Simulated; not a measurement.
**BaTiO3: stress in a strained cell**

Aim: deform BaTiO3 (zz strain of -3 %) and compute stress, forces and field gradients with LAPW, PAW and all-electron datasets made for the crystal.

Computed with an electronic-structure code (DFT PBEsol, scalar-relativistic, unless a step's input says otherwise).

### Step 1. The starting structure

The structure is tetragonal, space group P4mm (No. 99). Conventional cell: a = 4.000 Å, b = 4.000 Å, c = 4.018 Å, α = 90.00°, β = 90.00°, γ = 90.00°. Ba (site symmetry 4mm) is surrounded by 12 O at 2.79 to 2.88 Å. Ti (site symmetry 4mm) is surrounded by 6 O at 1.87 to 2.15 Å. O (site symmetry 4mm) has 2 Ti at 1.87 to 2.15 Å as nearest neighbours. Around O (site symmetry 2mm) lie 2 Ti at 2.00 Å and 4 Ba at 2.79 to 2.88 Å.

As a file:

```
Ba Ti O
1.0
     3.99980    0.00000    0.00000
     0.00000    3.99980    0.00000
     0.00000    0.00000    4.01800
Ba Ti O
1 1 3
Direct
  0.00000 0.00000 0.00000
  0.50000 0.50000 0.48200
  0.50000 0.50000 0.01600
  0.50000 0.00000 0.51500
  0.00000 0.50000 0.51500
```

Atoms are numbered in the order of the input: Ba1, Ti2, O3, O4, O5.

### Step 2. After the deformation

Space group P4mm before, P4mm after.

### Step 3. LAPW, all electrons

input.yaml reads:

```yaml
crystal:
  lattice:
    - [3.9998, 0.0, 0.0]
    - [0.0, 3.9998, 0.0]
    - [0.0, 0.0, 3.89746]
  atoms:
    - { symbol: Ba, position: [0.0, 0.0, 0.0] }
    - { symbol: Ti, position: [0.5, 0.5, 0.482] }
    - { symbol: O, position: [0.5, 0.5, 0.016] }
    - { symbol: O, position: [0.5, 0.0, 0.515] }
    - { symbol: O, position: [0.0, 0.5, 0.515] }
kpoints:
  mp_grid: { grid: [7, 7, 7] }
  band_path:
    path:
      - [0.0, 0.0, 0.0]
      - [0.0, 0.5, 0.0]
      - [0.5, 0.5, 0.0]
      - [0.0, 0.0, 0.0]
      - [0.0, 0.0, 0.5]
      - [0.0, 0.5, 0.5]
      - [0.5, 0.5, 0.5]
      - [0.0, 0.0, 0.5]
      - [0.0, 0.5, 0.0]
    npoints: 5
scf:
  occupations: { method: fermi_dirac, width: 0.08 }
hamiltonian:
  xc: pbesol
  pseudopotentials: { kind: all_electron, lapw: { basis_error: 0.001 } }
output:
  forces: true
  stress: true
  eigenvalues: true
```

Started as:

```bash
> dft run input.yaml --threads 2 --pin off --max-ram 8192MiB --backend cpu --events-out ev --progress --plain --runs-dir out
```

Output, cut to the lines that bear on the results:

```text
LAPW: plane waves up to 11.097 Å⁻¹, error target 1.0e-3 eV per atom; small_component_spin mean_spin; O in spheres of 0.847 Å, 8 of its electrons in bands, Dirac shells []; Ti in spheres of 0.970 Å, 20 of its electrons in bands, Dirac shells []; Ba in spheres of 1.073 Å, 28 of its [...]
Pseudopotentials: kind: all_electron
Pseudopotential: Ba, LAPW, valence charge 28, Koelling and Harmon's equation, gaussian nucleus
Pseudopotential: Ti, LAPW, valence charge 20, Koelling and Harmon's equation, gaussian nucleus
Pseudopotential: O, LAPW, valence charge 8, Koelling and Harmon's equation, gaussian nucleus
Functional definition: PBEsol
[...]
Crystal: 5 atoms, lattice volume = 62.353 Å³
Basis set: ecut = 469.15380901449174 eV, 1401 PW (Γ), exchange–correlation at level 2
Bands: 44, of which v1, the nominal top of the filled ones, is band 36 counted from 1 (35 counted from 0)
Symmetry: 8 space group operations
Space group: P4mm (ITA 99), of the structure as read, at distance tolerance 4.0e-5 Å
k-points: 40 of 343 (time reversal used)
[...]
SCF iter   1: F=—  HF=-250632.597979 eV  |F-HF|=—  |Δ(HF+E_count)|=         —  Δρ=1.41e-1  dr2=1.46e1  ethr=2.03e-2  ⟨swp⟩=2.0  Hψ=11651  notcnv=0
[...]
the basis was enlarged: its passes take 194.6 KiB over the memory plan, 2 of 2 planned eigensolver slots
[...]
SCF iter  11: F=-250626.727535 eV  HF=-250626.727535 eV  |F-HF|=4.53e-8  |Δ(HF+E_count)|=   3.14e-8  Δρ=5.70e-6  dr2=2.36e-8  ethr=7.98e-11  ⟨swp⟩=3.0  Hψ=5816  notcnv=0
[...]
NSCF: frozen V_eff on 41 k-points
SCF converged after 11 iterations
Free energy (F): -250626.727535 eV
[...]
E sigma→0 (E₀):  -250626.727535 eV
Entropy (-TS):   -0.000001 eV (-0.000 meV/atom)
Fermi energy:    13.568526 eV
[...]
--- Forces (eV/Å), atoms counted from 1 ---
  atom   1  Ba    -0.00000000     0.00000000    -0.06796728
  atom   2  Ti    -0.00000000     0.00000000     0.52085584
  atom   3  O      0.00000000     0.00000000    -0.17085835
  atom   4  O      0.00000000     0.00000000    -0.14101413
  atom   5  O      0.00000000     0.00000000    -0.14101413
[...]
--- Stress (GPa, compression-positive) ---
       -0.853578       0.000000      -0.000000
        0.000000      -0.853578       0.000000
       -0.000000       0.000000       7.780412
  P = ⅓ Tr σ = 2.0244 GPa (20.244 kbar)
--- Band table (eV; the first three rows and the last of 40) ---
[...]
```

It took 39 s on 2 threads of Intel Xeon 6975P-C (Granite Rapids), shared host; peak memory 0.62 GiB.

Result: pressure 2.02 GPa; gap 1.87 eV, indirect from A to Γ; largest force 0.521 eV/Å.

### Step 4. Frozen-core PAW

input.yaml reads:

```yaml
crystal:
  lattice:
    - [3.9998, 0.0, 0.0]
    - [0.0, 3.9998, 0.0]
    - [0.0, 0.0, 3.89746]
  atoms:
    - { symbol: Ba, position: [0.0, 0.0, 0.0] }
    - { symbol: Ti, position: [0.5, 0.5, 0.482] }
    - { symbol: O, position: [0.5, 0.5, 0.016] }
    - { symbol: O, position: [0.5, 0.0, 0.515] }
    - { symbol: O, position: [0.0, 0.5, 0.515] }
kpoints:
  mp_grid: { grid: [7, 7, 7] }
scf:
  occupations: { method: fermi_dirac, width: 0.08 }
hamiltonian:
  xc: pbesol
  pseudopotentials: { kind: paw }
output:
  forces: true
  stress: true
  eigenvalues: true
  efg: { contact_densities: true }
```

Started as:

```bash
> dft run input.yaml --threads 2 --pin off --max-ram 8192MiB --backend cpu --events-out ev --progress --plain --runs-dir out
```

Output:

```text
Ba: output.efg is read without spin–orbit coupling, which moves field gradients at and beside such atoms by some per cent and up to a factor of two; PAW files take it under magnetization.noncollinear and magnetization.spin_orbit
Engine: dft
Pseudopotentials: kind: paw
Pseudopotential: Ba, paw, valence charge 10, recommended cutoff 420 eV (normal)
Pseudopotential: Ti, paw, valence charge 12, recommended cutoff 420 eV (normal)
Pseudopotential: O, paw, valence charge 6, recommended cutoff 420 eV (normal)
[... 1 set-up line as earlier in the session ...]
  exchange = pbesol_x
  correlation = pbesol_c
Crystal: 5 atoms, lattice volume = 62.353 Å³
Basis set: ecut = 420 eV, 1229 PW (Γ), exchange–correlation on 54×54×54 points (8 copies of the dense FFT grid, shifted against one another)
Bands: 25, of which v1, the nominal top of the filled ones, is band 20 counted from 1 (19 counted from 0)
[... 2 set-up lines as earlier in the session ...]
k-points: 40 of 343 (time reversal used)
Non-local potential: Ba, projectors of the file, l = 0: 3, l = 1: 2, l = 2: 2, l = 3: 2
Non-local potential: Ti, projectors of the file, l = 0: 3, l = 1: 2, l = 2: 3, l = 3: 1
Non-local potential: O, projectors of the file, l = 0: 2, l = 1: 2, l = 2: 1
PAW form: soft (Blöchl's): semilocal exchange-correlation on the pseudo side does not see the compensation charge
PAW frozen core: Ba, regenerated for the run's functional, and the local potential with it (the file was generated under x = pbe(κ = 0.804, μ = 0.2195149727645171), c = pbe(β = 0.06672455060314922))
PAW frozen core: Ti, regenerated for the run's functional, and the local potential with it (the file was generated under x = pbe(κ = 0.804, μ = 0.2195149727645171), c = pbe(β = 0.06672455060314922))
PAW frozen core: O, regenerated for the run's functional, and the local potential with it (the file was generated under x = pbe(κ = 0.804, μ = 0.2195149727645171), c = pbe(β = 0.06672455060314922))
PAW one-centre angular grid: Ba, 194 points (default); XC on 64 Gauss nodes
PAW one-centre angular grid: Ti, 590 points (default); XC on 64 Gauss nodes
PAW one-centre angular grid: O, 110 points (default); XC on 64 Gauss nodes
Initial density: superposition of atomic densities (neutral atoms: chi_scale 0, normalization atom), corrected by the library's trained network
Initial wavefunctions: pseudopotential atomic-orbital guess
Functional: x = pbesol(κ = 0.804, μ = 0.12345679012345678), c = pbesol(β = 0.046)
SCF iter   1: F=—  HF=-10027.460260 eV  |F-HF|=—  |Δ(HF+E_count)|=         —  Δρ=1.70e-2  dr2=1.54e-1  ethr=1.77e-3  ⟨swp⟩=5.9  Hψ=4961  notcnv=0
preconditioner: auto → Resta (q_TF=auto, 2.534 Å⁻¹)  ε∞=5.8  [insulator: Δε(μ)=1.762 eV  Ē_g=12.085 eV  σ=0.080 eV  W_gap=1.00  n_scr=18 (ndim 8)  ℏωp=26.6 eV  f_vac=0.000  D(μ)=0.00/eV (n_scr^D=0)  ε∞_Penn≈5.8]
SCF iter   2: F=—  HF=-10027.428456 eV  |F-HF|=—  |Δ(HF+E_count)|=   3.18e-2  Δρ=4.39e-3  dr2=1.41e-2  ethr=3.85e-4  ⟨swp⟩=2.4  Hψ=1881  notcnv=0  defer=13
SCF iter   3: F=—  HF=-10027.426728 eV  |F-HF|=—  |Δ(HF+E_count)|=   1.73e-3  Δρ=1.45e-3  dr2=1.59e-3  ethr=3.53e-5  ⟨swp⟩=2.4  Hψ=1469  notcnv=0  defer=13
SCF iter   4: F=—  HF=-10027.426527 eV  |F-HF|=—  |Δ(HF+E_count)|=   2.01e-4  Δρ=1.44e-4  dr2=1.37e-5  ethr=3.96e-6  ⟨swp⟩=1.7  Hψ=1156  notcnv=0  defer=13
SCF iter   5: F=—  HF=-10027.426245 eV  |F-HF|=—  |Δ(HF+E_count)|=   2.82e-4  Δρ=3.04e-5  dr2=6.60e-7  ethr=3.41e-8  ⟨swp⟩=2.0  Hψ=1759  notcnv=0  defer=13
SCF iter   6: F=-10027.426245 eV  HF=-10027.426245 eV  |F-HF|=1.98e-8  |Δ(HF+E_count)|=   1.07e-8  Δρ=1.05e-5  dr2=4.62e-8  ethr=2.50e-10  ⟨swp⟩=8.1  Hψ=5454  notcnv=0
SCF 1 converged in 6 iterations: F = -10027.426245 eV  dr2 = 4.62e-8
SCF converged after 6 iterations
Free energy (F): -10027.426245 eV
Harris-Foulkes:  -10027.426245 eV  (|F-HF|=1.98e-8)
Internal energy: -10027.426244 eV  (E = F + TS)
E sigma→0 (E₀):  -10027.426244 eV
Entropy (-TS):   -0.000001 eV (-0.000 meV/atom)
Fermi energy:    11.561597 eV
--- Per-component energies (eV) ---
  E_band       = -127.174563
  E_kinetic    = 970.582434
  E_local      = -2064.492732  (includes V_loc(G=0)·N_el)
  E_nonlocal   = 207.272818
  E_hartree    = 806.865116
  E_xc         = -487.026563
  E_vxc        = -544.134174  (∫ρ·V_xc dr)
  E_paw        = -6617.196421  (= ΣΔE_a)
  E_vpaw       = -310.141280  (= ΣTr[D̂ρ^β])
  E_aug_tail   = 0.007401  (compensation charges beyond the density's cutoff)
  E_ewald      = -2843.834979
  E_core_change = 0.396681  (= ΣΔE_core)
  E_smearing   = -0.000001  (= −TS)
  E_closure    = -0.000000  (closes the sum)
  Σ components = -10027.426245   (vs F -10027.426245, Δ=0.00e0)
--- Forces (eV/Å), atoms counted from 1 ---
  atom   1  Ba     0.00000000     0.00000000    -0.06834338
  atom   2  Ti    -0.00000000     0.00000000     0.52992041
  atom   3  O     -0.00000000     0.00000000    -0.17874161
  atom   4  O      0.00000000     0.00000000    -0.14138136
  atom   5  O      0.00000000     0.00000000    -0.14138136
  max |Σ_I F_I| component: 7.27e-5 eV/Å
--- Stress (GPa, compression-positive) ---
       -0.868402       0.000000      -0.000000
        0.000000      -0.868402       0.000000
       -0.000000       0.000000       7.795052
  P = ⅓ Tr σ = 2.0194 GPa (20.194 kbar)
--- PAW observables at the nuclei: V_zz in 10²¹ V/m², potentials from the cell's mean, atoms counted from 1 ---
  atom   1  Ba V_zz =    -0.734502   η = 0.0000   by run symmetry: allowed
            electrostatic potential = -9628.617324 V   contact ρ = 2062633.884804 e/Å³
  atom   2  Ti V_zz =    -2.881970   η = 0.0000   by run symmetry: allowed
            electrostatic potential = -2530.670680 V   contact ρ = 56645.217782 e/Å³
  atom   3  O  V_zz =    +0.384421   η = 0.0000   by run symmetry: allowed
            electrostatic potential = -627.872602 V   contact ρ = 2144.103378 e/Å³
  atom   4  O  V_zz =    +2.791254   η = 0.3714   by run symmetry: allowed
            electrostatic potential = -628.041860 V   contact ρ = 2143.733011 e/Å³
  atom   5  O  V_zz =    +2.791254   η = 0.3714   by run symmetry: allowed
            electrostatic potential = -628.041860 V   contact ρ = 2143.733011 e/Å³
--- Band table (eV; the first three rows and the last of 40) ---
  k-point 0: bands = ["-45.4804", "-21.9161", "-21.8265", "-21.8265", "-13.9682", "-6.3172", "-5.6395", "-5.4797", "0.7863", "0.7863", "0.9092", "8.2733", "8.2733", "8.3503", "9.1898", "9.1898", "9.4425", "10.3366", "10.3366", "10.3527", "12.4299", "12.7951", "12.7951", "14.7985", "15.1322"]
  k-point 1: bands = ["-45.4801", "-21.9307", "-21.8259", "-21.8259", "-13.9384", "-6.2714", "-5.6709", "-5.4713", "0.8257", "0.8257", "0.9870", "7.9215", "8.2135", "8.2135", "8.9354", "8.9354", "9.2477", "9.9241", "10.2458", "10.2458", "12.4608", "13.1767", "13.1767", "14.7974", "15.6184"]
  k-point 2: bands = ["-45.4795", "-21.9631", "-21.8245", "-21.8245", "-13.8701", "-6.3046", "-5.5863", "-5.4524", "0.9179", "0.9179", "1.1599", "7.0053", "8.0085", "8.0085", "8.5468", "8.5468", "8.8615", "9.2141", "10.0591", "10.0591", "12.5326", "13.9375", "13.9375", "14.7978", "16.4758"]
  k-point 39: bands = ["-45.4773", "-21.9821", "-21.8714", "-21.8713", "-13.6641", "-5.5052", "-5.3177", "-5.2703", "0.0503", "0.1172", "0.2218", "6.0935", "6.6846", "6.9466", "7.9062", "8.0653", "8.3840", "10.3844", "10.4069", "10.4794", "14.8313", "14.9932", "14.9987", "17.3707", "17.7080"]
```

It took 4 s on 2 threads of Intel Xeon 6975P-C (Granite Rapids), shared host; peak memory 0.51 GiB.

Result: pressure 2.02 GPa; gap on the k mesh 1.95 eV (an odd mesh misses the zone boundary); largest force 0.530 eV/Å; Vzz Ba1 -0.73 (η = 0.00), Ti2 -2.88 (η = 0.00), O3 0.38 (η = 0.00), O4 2.79 (η = 0.37) (10²¹ V/m²).

(Continued in part 2 of 2.)
